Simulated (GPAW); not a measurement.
TiSi2:

```
CELL_PARAMETERS angstrom
0.00000 4.11752 4.26290
2.38951 0.00000 4.26290
2.38951 4.11752 0.00000
ATOMIC_POSITIONS crystal
Ti 0.75000 0.75000 0.75000
Ti 0.50000 0.50000 0.50000
Si 0.41257 0.08743 0.41257
Si 0.08743 0.41257 0.08743
Si 0.16257 0.83743 0.16257
Si 0.83743 0.16257 0.83743
```

The cell is a database's computed one.

| Item | Value |
| --- | --- |
| Program | GPAW 26.7.0 |
| Task | relaxation of cell and atoms |
| Functional | LDA |
| Potentials or basis | the program's PAW data sets (release 1.2.1) made for this functional |
| Cutoff | 600 eV |
| Basis | pw |
| k mesh | 5 × 5 × 5 |
| Occupations | fermi-dirac, width 0.05 eV |
| Spin | no spin polarisation |

At the start: pressure -4.7 GPa; volume 13.98 Å³/atom.

How do energy, volume and symmetry change on relaxing?

Over 7 steps the energy falls by 6.0 meV/atom and the volume is 13.54 Å³/atom (-3.1 %); space group Fddd (No. 70, to 0.05 Å).

Step by step:
| step | energy change (eV) | largest force (eV/Å) | pressure (GPa) | volume (Å³) |
| --- | --- | --- | --- | --- |
| 1 | 0.0000 | 0.0088 | -4.67 | 83.88 |
| 2 | -0.0064 | 0.0094 | -4.27 | 83.64 |
| 3 | -0.0344 | 0.0129 | 0.30 | 81.13 |
| 4 | -0.0349 | 0.0110 | 0.11 | 81.22 |
| 5 | -0.0357 | 0.0042 | -0.16 | 81.33 |
| 6 | -0.0361 | 0.0044 | -0.24 | 81.34 |
| 7 | -0.0361 | 0.0089 | -0.12 | 81.26 |

Final structure:
```cif
data_structure
_symmetry_space_group_name_H-M 'P 1'
_symmetry_Int_Tables_number 1
_cell_length_a 5.8700
_cell_length_b 4.8534
_cell_length_c 4.6953
_cell_angle_alpha 75.846
_cell_angle_beta 53.295
_cell_angle_gamma 50.859
_cell_volume 81.26
loop_
_atom_site_label
_atom_site_type_symbol
_atom_site_fract_x
_atom_site_fract_y
_atom_site_fract_z
_atom_site_occupancy
Ti1 Ti 0.75000 0.75000 0.75000 1
Ti2 Ti 0.50000 0.50000 0.50000 1
Si1 Si 0.41302 0.08698 0.41302 1
Si2 Si 0.08698 0.41302 0.08698 1
Si3 Si 0.16302 0.83698 0.16302 1
Si4 Si 0.83698 0.16302 0.83698 1
```

Caveat: the real-space grid changes only in steps as the cell moves.

The LDA cell relaxation behind this (6 atoms in its input) took 12 min of wall time on one thread of Arm Neoverse V1. The host was shared, so the time is rough.
